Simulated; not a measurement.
# InSb: stress in a strained cell

InSb is deformed so: zz strain of +2 %. What stress and forces result, by LAPW, PAW and all-electron datasets made for the crystal?

Method: DFT LDA, scalar-relativistic.

### 1 The starting structure

The structure is orthorhombic, space group Pmmn (No. 59). The conventional cell has a = 5.357 Å, b = 5.712 Å, c = 3.063 Å, α = 90.00°, β = 90.00°, γ = 90.00°. In (site symmetry mm2) has 4 Sb at 2.73 to 2.90 Å and 2 In at 3.06 Å as nearest neighbours. Around Sb (site symmetry mm2) lie 4 In at 2.73 to 2.90 Å and 2 Sb at 3.06 Å.

Structure file:

```
CELL_PARAMETERS angstrom
5.35700 0.00000 0.00000
0.00000 5.71200 0.00000
0.00000 0.00000 3.06300
ATOMIC_POSITIONS crystal
In 0.00000 0.00000 0.00000
In 0.50000 0.50000 0.00000
Sb 0.50000 0.00000 0.83500
Sb 0.00000 0.50000 0.16500
```

Atoms are numbered in the order of the input: In1, In2, Sb3, Sb4.

### 2 After the deformation

Space group Pmmn before, Pmmn after.

### 3 LAPW, all electrons

Input file input.yaml:

```yaml
crystal:
  lattice:
    - [5.357, 0.0, 0.0]
    - [0.0, 5.712, 0.0]
    - [0.0, 0.0, 3.12426]
  atoms:
    - { symbol: In, position: [0.0, 0.0, 0.0] }
    - { symbol: In, position: [0.5, 0.5, 0.0] }
    - { symbol: Sb, position: [0.5, 0.0, 0.835] }
    - { symbol: Sb, position: [0.0, 0.5, 0.165] }
kpoints:
  mp_grid: { grid: [6, 6, 11] }
  band_path:
    path:
      - [0.0, 0.0, 0.0]
      - [0.5, 0.0, 0.0]
      - [0.5, 0.5, 0.0]
      - [0.0, 0.5, 0.0]
      - [0.0, 0.0, 0.0]
      - [0.0, 0.0, 0.5]
      - [0.5, 0.0, 0.5]
      - [0.5, 0.5, 0.5]
      - [0.0, 0.5, 0.5]
    npoints: 5
scf:
  occupations: { method: fermi_dirac, width: 0.08 }
hamiltonian:
  xc: lda
  pseudopotentials: { kind: all_electron, lapw: { basis_error: 0.001 } }
output:
  forces: true
  stress: true
  eigenvalues: true
```

Command:

```sh
dft run input.yaml --threads 1 --pin off --max-ram 6144MiB --backend cpu --events-out ev --progress --plain --runs-dir out
```

Output, shortened:

```text
LAPW: plane waves up to 8.472 Å⁻¹, error target 1.0e-3 eV per atom; small_component_spin mean_spin; In in spheres of 1.368 Å, 21 of its electrons in bands, Dirac shells []; Sb in spheres of 1.360 Å, 23 of its electrons in bands, Dirac shells []
[...]
Pseudopotentials: kind: all_electron
Pseudopotential: In, LAPW, valence charge 21, Koelling and Harmon's equation, gaussian nucleus
Pseudopotential: Sb, LAPW, valence charge 23, Koelling and Harmon's equation, gaussian nucleus
Functional definition: SPW92
[...]
Crystal: 4 atoms, lattice volume = 95.600 Å³
Basis set: ecut = 273.4921262399243 eV, 993 PW (Γ), exchange–correlation at level 2
Bands: 53, of which v1, the nominal top of the filled ones, is band 44 counted from 1 (43 counted from 0)
Symmetry: 8 space group operations
Space group: Pmmn (ITA 59), of the structure as read, at distance tolerance 4.6e-5 Å
k-points: 96 of 396
[...]
SCF iter   1: F=—  HF=-672249.910563 eV  |F-HF|=—  |Δ(HF+E_count)|=         —  Δρ=1.49e-2  dr2=2.45e-1  ethr=2.76e-4  ⟨swp⟩=3.0  Hψ=33191  notcnv=0
[...]
SCF iter   9: F=-672249.745950 eV  HF=-672249.745950 eV  |F-HF|=3.14e-8  |Δ(HF+E_count)|=   1.51e-7  Δρ=7.71e-6  dr2=5.36e-8  ethr=2.88e-10  ⟨swp⟩=2.0  Hψ=14255  notcnv=0
[...]
NSCF: frozen V_eff on 41 k-points
SCF converged after 9 iterations
Free energy (F): -672249.745950 eV
[...]
E sigma→0 (E₀):  -672249.728194 eV
Entropy (-TS):   -0.035512 eV (-8.878 meV/atom)
Fermi energy:    15.628152 eV
[...]
--- Forces (eV/Å), atoms counted from 1 ---
  atom   1  In     0.00000000     0.00000000     0.26703957
  atom   2  In     0.00000000    -0.00000000    -0.26703957
  atom   3  Sb     0.00000000    -0.00000000    -0.64399713
  atom   4  Sb     0.00000000     0.00000000     0.64399713
[...]
--- Stress (GPa, compression-positive) ---
       21.395893      -0.000000       0.000000
       -0.000000       7.289030       0.000000
        0.000000       0.000000       1.236298
  P = ⅓ Tr σ = 9.9737 GPa (99.737 kbar)
--- Band table (eV; the first three rows and the last of 96) ---
[...]
```

Run time: 2.6 min. Hardware: 1 thread of Arm Neoverse V2, shared host; peak memory 0.98 GiB.

This run gives: pressure 9.97 GPa; no gap; largest force 0.644 eV/Å.

### 4 PAW on the default files

Input file input.yaml:

```yaml
crystal:
  lattice:
    - [5.357, 0.0, 0.0]
    - [0.0, 5.712, 0.0]
    - [0.0, 0.0, 3.12426]
  atoms:
    - { symbol: In, position: [0.0, 0.0, 0.0] }
    - { symbol: In, position: [0.5, 0.5, 0.0] }
    - { symbol: Sb, position: [0.5, 0.0, 0.835] }
    - { symbol: Sb, position: [0.0, 0.5, 0.165] }
kpoints:
  mp_grid: { grid: [6, 6, 11] }
scf:
  occupations: { method: fermi_dirac, width: 0.08 }
hamiltonian:
  xc: lda
  pseudopotentials: { kind: paw }
output:
  forces: true
  stress: true
  eigenvalues: true
  efg: { contact_densities: true }
  write_density: true
  write_potential: true
  elf: true
  volumetric_format: npy
```

Command:

```sh
dft run input.yaml --threads 1 --pin off --max-ram 6144MiB --backend cpu --events-out ev --progress --plain --runs-dir out
```

Output, shortened:

```text
In, Sb: output.efg is read without spin–orbit coupling, which moves field gradients at and beside such atoms by some per cent and up to a factor of two; PAW files take it under magnetization.noncollinear and magnetization.spin_orbit
[...]
Pseudopotentials: kind: paw
Pseudopotential: In, paw, valence charge 13, recommended cutoff 420 eV (normal)
Pseudopotential: Sb, paw, valence charge 15, recommended cutoff 420 eV (normal)
[... 1 set-up line as earlier in the session ...]
[...]
Crystal: 4 atoms, lattice volume = 95.600 Å³
Basis set: ecut = 420 eV, 1873 PW (Γ)
Bands: 34, of which v1, the nominal top of the filled ones, is band 28 counted from 1 (27 counted from 0)
[... 2 set-up lines as earlier in the session ...]
k-points: 96 of 396
[...]
--- Stress (GPa, compression-positive) ---
       21.377426      -0.000000      -0.000000
       -0.000000       7.253213       0.000000
       -0.000000       0.000000       1.208385
  P = ⅓ Tr σ = 9.9463 GPa (99.463 kbar)
--- PAW observables at the nuclei: V_zz in 10²¹ V/m², potentials from the cell's mean, atoms counted from 1 ---
  atom   1  In V_zz =    -8.191862   η = 0.8994   by run symmetry: allowed
            electrostatic potential = -7942.271545 V   contact ρ = 1128511.259102 e/Å³
  atom   2  In V_zz =    -8.191862   η = 0.8994   by run symmetry: allowed
            electrostatic potential = -7942.271545 V   contact ρ = 1128511.259102 e/Å³
  atom   3  Sb V_zz =   +15.313556   η = 0.0113   by run symmetry: allowed
            electrostatic potential = -8413.059427 V   contact ρ = 1344760.436865 e/Å³
  atom   4  Sb V_zz =   +15.313556   η = 0.0113   by run symmetry: allowed
            electrostatic potential = -8413.059427 V   contact ρ = 1344760.436865 e/Å³
--- Band table (eV; the first three rows and the last of 96) ---
[...]
```

It took 26 s on 1 thread of Arm Neoverse V2, shared host; peak memory 0.55 GiB.

This run gives: pressure 9.95 GPa; no gap; largest force 0.644 eV/Å; Vzz In1 -8.19 (η = 0.90), Sb3 15.31 (η = 0.01) (10²¹ V/m²).

Density in a lattice plane of the grid's cell (edges 5.36 and 3.12 Å, at 0.000 of the third edge), which holds In and Sb.

Ten even steps from '0' (0.10 e/Å³) to '9' (20.67 e/Å³):
```
432000000025752000000023
211000000137973100000011
000000000025652000000000
000000000001210000000000
000000000000000000000000
000000000000000000000000
000000000000000000000000
000000000000000000000000
000000000000000000000000
211000000000000000000011
432000000000000000000023
652100000001210000000125
```
Columns run along the first of these edges and rows up along the second, over one cell in 24 and 12 even steps from the bottom left corner. Atoms in the plane (fractional): In at (0.00, 0.00), Sb at (0.50, 0.84).

ELF in the same plane.

Ten even steps from ' ' (0.00) to '@' (0.53):
```
    ..--++**@@@@##==..      ..==##@@@@**++--..  
..::--==++**@@@@##==          ==##@@@@**++==--::
++++++==++##@@@@##==..      ..==##@@@@##++==++++
++====++**##@@@@##**==::..::==**##@@@@##**++====
++++++++++**##%%%%##****++****##%%%%##**++++++++
**++++++======**%%%%%%######%%%%%%**======++++++
++++++====----==**##%%@@@@@@%%##**==----====++++
++========------==**##%%@@%%##**==------========
++++++++======++**##%%%%%%%%%%##**++======++++++
..::--++++++**##%%%%##########%%%%##**++++++--::
    ..==++++##@@%%##**++++++**##%%@@##++++==..  
      --==++%%@@##**==::..::==**##@@%%++==--    
```
Columns run along the first of these edges and rows up along the second, over one cell in 24 and 12 even steps from the bottom left corner. Atoms in the plane (fractional): In at (0.00, 0.00), Sb at (0.50, 0.84).

Both are smooth fields of the valence electrons: close to the nuclei they are not physical.

Outside the cores ELF peaks at 0.57 on the Sb–In line, 1.3 Å from Sb; 0.49 on the Sb–Sb line, 1.4 Å from Sb.

### 5 All-electron PAW on datasets made for the crystal

Edit input.yaml of step 4 so:

```diff
@@ -16,3 +16,3 @@
   xc: lda
-  pseudopotentials: { kind: paw }
+  pseudopotentials: { kind: all_electron, datasets: crystal }
 output:
@@ -22,5 +22 @@
   efg: { contact_densities: true }
-  write_density: true
-  write_potential: true
-  elf: true
-  volumetric_format: npy
```

Command:

```sh
dft run input.yaml --threads 1 --pin off --max-ram 6144MiB --backend cpu --events-out ev --progress --plain --runs-dir out
```

Output:

```text
hamiltonian.pseudopotentials.datasets: crystal makes datasets for this crystal and solves the spheres of its atoms anew in each pass: cutoff 240.0 eV, the density's 960.0 eV; for an error of 0.50 meV an atom under PBE, 2.0 meV for the cell; an energy difference from a run of another recipe may be off by several times the error for the cell, under r2SCAN by more, where some 0.1 meV an atom stays at smaller errors; In in spheres of 1.376 Å, 13 of its electrons in bands, 8 on its site; Sb in spheres of 1.349 Å, 5 of its electrons in bands, 10 on its site; only band paths and densities of states list, in semicore columns, the levels of the semicore shells that are solved separately: 4s of In, 4p of In, 4d of Sb
band count auto-derived: 24 (N_el = 36.0; filled up to band 18; 22 by the electrons, moments and atoms)
In, Sb: output.efg is read without spin–orbit coupling, which moves field gradients at and beside such atoms by some per cent and up to a factor of two; PAW files take it under magnetization.noncollinear and magnetization.spin_orbit
Engine: dft
[... 1 set-up line as earlier in the session ...]
Pseudopotential: In, paw, valence charge 21, recommended cutoff 240 eV (normal), Koelling and Harmon's equation, gaussian nucleus
Pseudopotential: Sb, paw, valence charge 15, recommended cutoff 240 eV (normal), Koelling and Harmon's equation, gaussian nucleus
[... 1 set-up line as earlier in the session ...]
  exchange = slater_x
  correlation = pw_c
Crystal: 4 atoms, lattice volume = 95.600 Å³
Basis set: ecut = 240 eV, 793 PW (Γ)
Bands: 24, of which v1, the nominal top of the filled ones, is band 18 counted from 1 (17 counted from 0)
[... 2 set-up lines as earlier in the session ...]
k-points: 96 of 396
Non-local potential: In, projectors of the file, l = 0: 1, l = 1: 1, l = 2: 2
Non-local potential: Sb, projectors of the file, l = 0: 1, l = 1: 1
PAW form: soft (Blöchl's): semilocal exchange-correlation on the pseudo side does not see the compensation charge
PAW one-centre angular grid: In, 590 points (default); XC on its mesh's 1869 points in the sphere
PAW one-centre angular grid: Sb, 110 points (default); XC on its mesh's 1857 points in the sphere
Initial density: superposition of atomic densities (neutral atoms: chi_scale 0, normalization atom)
Initial wavefunctions: pseudopotential atomic-orbital guess
Functional: x = slater, c = lda
iter 1 solved again at ethr=2.11e-3 eV; its pass at ethr=1.00e-1 eV (dr2=7.61e-1 eV) is discarded
SCF iter   1: F=—  HF=-672250.028755 eV  |F-HF|=—  |Δ(HF+E_count)|=         —  Δρ=2.26e-2  dr2=5.63e-1  ethr=2.11e-3  ⟨swp⟩=5.1  Hψ=14415  notcnv=0
preconditioner: auto → Kerker (q_TF=auto, 2.318 Å⁻¹)  [metal: Δε(μ)=0.029 eV  Ē_g=13.387 eV  σ=0.080 eV  W_gap=0.09  n_scr=16 (ndim 8)  ℏωp=22.8 eV  f_vac=0.000  D(μ)=1.70/eV (n_scr^D=8)]
SCF iter   2: F=—  HF=-672249.849963 eV  |F-HF|=—  |Δ(HF+E_count)|=   1.79e-1  Δρ=1.33e-2  dr2=1.87e-1  ethr=1.56e-3  ⟨swp⟩=3.4  Hψ=5278  notcnv=0  defer=4
iter 3 solved again at ethr=2.97e-5 eV; its pass at ethr=5.20e-4 eV (dr2=1.07e-2 eV) is discarded
SCF iter   3: F=—  HF=-672249.748485 eV  |F-HF|=—  |Δ(HF+E_count)|=   1.01e-1  Δρ=2.97e-3  dr2=1.05e-2  ethr=2.97e-5  ⟨swp⟩=2.1  Hψ=9832  notcnv=0  defer=3
SCF iter   4: F=—  HF=-672249.746488 eV  |F-HF|=—  |Δ(HF+E_count)|=   2.00e-3  Δρ=1.09e-3  dr2=8.18e-4  ethr=2.92e-5  ⟨swp⟩=3.0  Hψ=5183  notcnv=0  defer=2
SCF iter   5: F=—  HF=-672249.747222 eV  |F-HF|=—  |Δ(HF+E_count)|=   7.35e-4  Δρ=5.62e-4  dr2=4.34e-4  ethr=2.27e-6  ⟨swp⟩=3.1  Hψ=6630  notcnv=0  defer=4
SCF iter   6: F=—  HF=-672249.746959 eV  |F-HF|=—  |Δ(HF+E_count)|=   2.64e-4  Δρ=1.18e-4  dr2=1.22e-5  ethr=1.21e-6  ⟨swp⟩=3.0  Hψ=5274  notcnv=0  defer=2
SCF iter   7: F=—  HF=-672249.746957 eV  |F-HF|=—  |Δ(HF+E_count)|=   1.97e-6  Δρ=3.82e-5  dr2=9.61e-7  ethr=3.39e-8  ⟨swp⟩=3.0  Hψ=5455  notcnv=0  defer=1
SCF iter   8: F=-672249.746957 eV  HF=-672249.746957 eV  |F-HF|=3.75e-8  |Δ(HF+E_count)|=   9.67e-8  Δρ=8.97e-6  dr2=7.61e-8  ethr=2.67e-9  ⟨swp⟩=2.4  Hψ=4160  notcnv=0  defer=1
SCF 1 converged in 8 iterations: F = -672249.746956 eV  dr2 = 7.61e-8
  Residual-converged pass: ⟨swp⟩=3.8  Hψ=5967  notcnv=0  max |occ|·‖R‖ = 6.6e-6 eV (tolerance 6.7e-6 eV)  dr2=7.47e-8  dr2_onsite=5.79e-8  max |Δocc| = 2.0e-9
SCF converged after 8 iterations
Free energy (F): -672249.746956 eV
Harris-Foulkes:  -672249.746956 eV  (|F-HF|=3.75e-8)
Internal energy: -672249.711445 eV  (E = F + TS)
E sigma→0 (E₀):  -672249.729200 eV
Entropy (-TS):   -0.035511 eV (-8.878 meV/atom)
Past the cutoff: the bands carry plane waves up to 1.75 times it, of which those up to 1.5 times it add -0.000278 eV an atom, each by itself; the spheres take 0.000547 eV an atom off the energy for waves past 1.75 times it
By the cutoff:   a pressure is off by up to 0.009 GPa (1.2 times the spheres' own share and the shells' term, over an atom's volume, and 0.004 GPa: a bound that held against runs at twice the plane waves)
Past the cutoffs: a stress includes 0.0027 GPa for waves and charges beyond them, in addition to the slope of what the spheres take
In the spheres:  the bands' charges fall short by 1.4e-6 e at most (sound up to 1e-3), those of shells solved beside the bands by 1.2e-6 e (sound up to 5e-4)
Fermi energy:    15.628198 eV
--- Per-component energies (eV) ---
  The terms above E_closure are by the made datasets' own strengths, without shells solved beside the bands.
--- Forces (eV/Å), atoms counted from 1 ---
  atom   1  In     0.00000000     0.00000000     0.26716387
  atom   2  In     0.00000000     0.00000000    -0.26716387
  atom   3  Sb     0.00000000    -0.00000000    -0.64420260
  atom   4  Sb     0.00000000     0.00000000     0.64420260
  max |Σ_I F_I| component: 0.00e0 eV/Å
--- Stress (GPa, compression-positive) ---
       21.399285      -0.000000      -0.000000
       -0.000000       7.287380       0.000000
       -0.000000       0.000000       1.233055
  P = ⅓ Tr σ = 9.9732 GPa (99.732 kbar)
  It holds what live shells' own plane waves past their cutoff add
--- PAW observables at the nuclei: V_zz in 10²¹ V/m², potentials from the cell's mean, atoms counted from 1 ---
  atom   1  In V_zz =    -8.048158   η = 0.9098   by run symmetry: allowed
            electrostatic potential = -7938.255537 V   contact ρ = 1128425.706015 e/Å³
  atom   2  In V_zz =    -8.048158   η = 0.9098   by run symmetry: allowed
            electrostatic potential = -7938.255537 V   contact ρ = 1128425.706015 e/Å³
  atom   3  Sb V_zz =   +15.441813   η = 0.0073   by run symmetry: allowed
            electrostatic potential = -8408.925087 V   contact ρ = 1344612.688209 e/Å³
  atom   4  Sb V_zz =   +15.441813   η = 0.0073   by run symmetry: allowed
            electrostatic potential = -8408.925087 V   contact ρ = 1344612.688209 e/Å³
--- Band table (eV; the first three rows and the last of 96) ---
  k-point 0: bands = ["0.4527", "0.5099", "0.6495", "0.8091", "0.8361", "0.9641", "0.9875", "1.0060", "1.0316", "1.0530", "3.0560", "6.0880", "9.8936", "9.9528", "10.0439", "12.8340", "13.0293", "13.5727", "18.9324", "19.4875", "19.5082", "22.0075"]
  k-point 1: bands = ["0.4654", "0.5425", "0.6888", "0.8120", "0.8402", "0.9657", "0.9677", "0.9885", "1.0123", "1.0363", "3.1864", "6.1894", "10.0150", "10.0832", "10.1741", "12.9538", "13.1359", "13.6889", "17.4035", "19.0340", "19.2816", "22.0392"]
  k-point 2: bands = ["0.4985", "0.6279", "0.7954", "0.8198", "0.8527", "0.9156", "0.9421", "0.9613", "0.9699", "0.9920", "3.5746", "6.4907", "10.3847", "10.4609", "10.5500", "13.2924", "13.4464", "14.0162", "15.0971", "17.2820", "19.3401", "21.1933"]
  k-point 95: bands = ["0.7416", "0.7416", "0.7558", "0.7558", "0.8457", "0.8457", "0.8796", "0.8796", "1.1032", "1.1032", "6.8812", "6.8812", "10.0405", "10.0405", "11.4425", "11.4425", "12.9384", "12.9384", "18.1601", "18.1601", "19.6387", "19.6387"]
```

Run time: 30 s. Hardware: 1 thread of Arm Neoverse V2, shared host; peak memory 0.87 GiB.

Result: pressure 9.97 GPa; no gap; largest force 0.644 eV/Å; Vzz In1 -8.05 (η = 0.91), Sb3 15.44 (η = 0.01) (10²¹ V/m²).

### 6 Side by side

Stress (GPa, compression positive):

| method | xx | yy | zz | yz | xz | xy |
| --- | --- | --- | --- | --- | --- | --- |
| LAPW | 21.40 | 7.29 | 1.24 | 0.00 | 0.00 | 0.00 |
| PAW | 21.38 | 7.25 | 1.21 | 0.00 | 0.00 | 0.00 |
| crystal datasets | 21.40 | 7.29 | 1.23 | 0.00 | 0.00 | 0.00 |

Forces (eV/Å):

| atom | LAPW x | LAPW y | LAPW z | PAW x | PAW y | PAW z | crystal datasets x | crystal datasets y | crystal datasets z |
| --- | --- | --- | --- | --- | --- | --- | --- | --- | --- |
| In1 | 0.000 | 0.000 | 0.267 | 0.000 | 0.000 | 0.267 | 0.000 | 0.000 | 0.267 |
| In2 | 0.000 | 0.000 | -0.267 | 0.000 | 0.000 | -0.267 | 0.000 | 0.000 | -0.267 |
| Sb3 | 0.000 | 0.000 | -0.644 | 0.000 | 0.000 | -0.644 | 0.000 | 0.000 | -0.644 |
| Sb4 | 0.000 | 0.000 | 0.644 | 0.000 | 0.000 | 0.644 | 0.000 | 0.000 | 0.644 |

```
          method  pressure (GPa)  largest force (eV/Å)  Vzz In1 (10²¹ V/m²)  Vzz Sb3 (10²¹ V/m²)  SCF cycles, all passes
            LAPW            9.97                 0.644                    –                    –                       9
             PAW            9.95                 0.644                -8.19                15.31                       7
crystal datasets            9.97                 0.644                -8.05                15.44                       8
```

### 7 Results

```
                                 quantity                                           value
                                 pressure  LAPW 9.97, PAW 9.95, crystal datasets 9.97 GPa
largest shear or deviatoric stress (LAPW)                                       11.42 GPa
```

What this shows: The largest part of the stress beyond the pressure is 11.42 GPa in size, in the xx component; the atoms are carried along and not relaxed. No run of the undeformed cell stands beside it, so the pressure holds what the given cell had before the change. PAW: stress within 0.04 GPa of LAPW, forces within 1 meV/Å. Crystal datasets: stress within 0.01 GPa of LAPW, forces within 1 meV/Å. Spin-orbit coupling is left out, though the cell holds Sb; in elements this heavy it can shift bands and gaps by tenths of an eV.
